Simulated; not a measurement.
**CuF₄ (doublet): relaxing a cheap start**

Where does this start of CuF₄ (doublet) end when it is relaxed?

Program: an electronic-structure code, Gaussian basis. Level of theory: UKS PBE0/def2-TZVP. These are calculated values, not measurements.

### 1 Where the work starts

5 atoms, charge 0, spin multiplicity 2.

Atoms are counted from 1 here; the program's logs count them from 0.

Bond lengths: Cu1–F2 1.684 Å, Cu1–F3 1.684 Å, Cu1–F4 1.684 Å, Cu1–F5 1.684 Å. Angles: F2–Cu1–F3 90.0°, F2–Cu1–F4 90.0°, F2–Cu1–F5 180.0°, F3–Cu1–F4 180.0°, F3–Cu1–F5 90.0°, F4–Cu1–F5 90.0°.

As a file:

```csv
atom,x (Å),y (Å),z (Å)
Cu1,0.00000,0.00000,0.00000
F2,-0.00911,1.19352,1.18726
F3,-0.01315,-1.18729,1.19345
F4,0.01315,1.18729,-1.19345
F5,0.00911,-1.19352,-1.18726
```

The start was built by rule and, where that kept it together, relaxed with GFN2-xTB. Sticks and bond lists go by distance. 

### 2 The run

Input file in.yaml:

```yaml
crystal:
  periodic: [false, false, false]
  atoms:
    - {symbol: Cu, position_ang: [0.000000, 0.000000, 0.000000]}
    - {symbol: F, position_ang: [-0.009108, 1.193524, 1.187262]}
    - {symbol: F, position_ang: [-0.013152, -1.187294, 1.193455]}
    - {symbol: F, position_ang: [0.013152, 1.187294, -1.193455]}
    - {symbol: F, position_ang: [0.009108, -1.193524, -1.187262]}
basis:
  gaussian: {orbitals: def2-TZVP}
magnetization: {spin_polarized: true, initial_magnetization: 1}
hamiltonian: {xc: pbe0}
relax: {f_tol: 0.004, max_steps: 80}
```

On the command line:

```sh
$ dft run in.yaml --threads 1 --pin off --events-out ev --progress --plain --max-ram 2176MiB
```

What it wrote, cut to the lines that bear on the results:

```text
Functional definition: PBE0
  name "PBE0"
  cite "Adamo & Barone, J. Chem. Phys. 110, 6158 (1999) doi:10.1063/1.478522"
  cite "Perdew, Burke & Ernzerhof, Phys. Rev. Lett. 77, 3865 (1996) doi:10.1103/PhysRevLett.77.3865"
  parent pbe
[...]
1166 factors; their error is unknown
[...]
mean field -55491.55558652 eV, -2039.2770542773 hartree, gradient 1.4e-5 eV, S^2 0.756073; 2 other end points of the search recorded, 0 dependent functions left out
[...]
reference -55491.55562732 eV, -2039.2770557765 hartree; 33, 32 occupied and 136, 137 virtual orbitals, 1166 factors
relax step   1: F+E_penalty+E_count = -55491.55558652 eV  Δ(F+E_penalty+E_count) = +0.000e0 eV  max|allowed force component| = 9.235e-1 eV/Å  Δτ_max = 0.0000 Å  (112 SCF iters, accepted)
[...]
relax step   3: F+E_penalty+E_count = -55491.66864770 eV  Δ(F+E_penalty+E_count) = -3.675e-2 eV  max|allowed force component| = 4.512e-2 eV/Å  Δτ_max = 0.0241 Å  (81 SCF iters, accepted)
[...]
relax step   4: F+E_penalty+E_count = -55491.66897189 eV  Δ(F+E_penalty+E_count) = -3.242e-4 eV  max|allowed force component| = 1.874e-4 eV/Å  Δτ_max = 0.0026 Å  (73 SCF iters, accepted)
1166 factors; their error is unknown
[...]
mean field -55491.66897189 eV, -2039.2812211129 hartree, gradient 8.6e-6 eV, S^2 0.756763; 5 other end points of the search recorded, 0 dependent functions left out
[...]
reference -55491.66901244 eV, -2039.2812226030 hartree; 33, 32 occupied and 136, 137 virtual orbitals, 1166 factors
Total energy: -55491.66901244 eV, -2039.2812226030 hartree
Atom 0 at     0.000000     0.000000     0.000000 Å, force    -0.000000     0.000000     0.000000 eV/Å
Atom 1 at    -0.009355     1.225884     1.219452 Å, force     0.000001    -0.000187    -0.000186 eV/Å
Atom 2 at    -0.013509    -1.219484     1.225813 Å, force     0.000002     0.000186    -0.000187 eV/Å
Atom 3 at     0.013509     1.219484    -1.225813 Å, force    -0.000002    -0.000186     0.000187 eV/Å
Atom 4 at     0.009355    -1.225884    -1.219452 Å, force    -0.000001     0.000187     0.000186 eV/Å
Dipole moment:    -0.000000     0.000000    -0.000000 e Å
```

Wall time 3.5 min (1 thread of Arm Neoverse V2, shared host); peak memory 0.78 GiB.

Relaxation path:

```csv
step,energy from step 1 (eV),largest force component (eV/Å)
1,0.0000,0.9235
2,-0.0763,0.5075
3,-0.1131,0.0451
4,-0.1134,0.0002
```

Close pairs (by a distance rule), those that changed most:

```csv
bond,before (Å),after (Å),change (Å)
Cu1–F5,1.684,1.729,+0.046
Cu1–F2,1.684,1.729,+0.046
Cu1–F4,1.684,1.729,+0.046
Cu1–F3,1.684,1.729,+0.046
```

Mulliken charges at the end point, from the report:

```csv
atom,value (e)
Cu1,0.88
F2,-0.22
F3,-0.22
F4,-0.22
F5,-0.22
```

At the end: Bond lengths: Cu1–F2 1.729 Å, Cu1–F3 1.729 Å, Cu1–F4 1.729 Å, Cu1–F5 1.729 Å. Angles: F2–Cu1–F3 90.0°, F2–Cu1–F4 90.0°, F2–Cu1–F5 180.0°, F3–Cu1–F4 180.0°, F3–Cu1–F5 90.0°, F4–Cu1–F5 90.0°.

### 3 Outcome

```
                  quantity           value
                     steps               4
             energy gained        0.113 eV
shift from the start (rms)         0.041 Å
              total energy  -55491.6690 eV
             dipole moment          0.00 D
                      ⟨S²⟩           0.757
```

In words: The bonds of the start are those of the end. Cu1–F5 went from 1.684 to 1.729 Å. No vibrations were run, so this is a stationary point, not a proven minimum, and this spin need not be the ground state's.
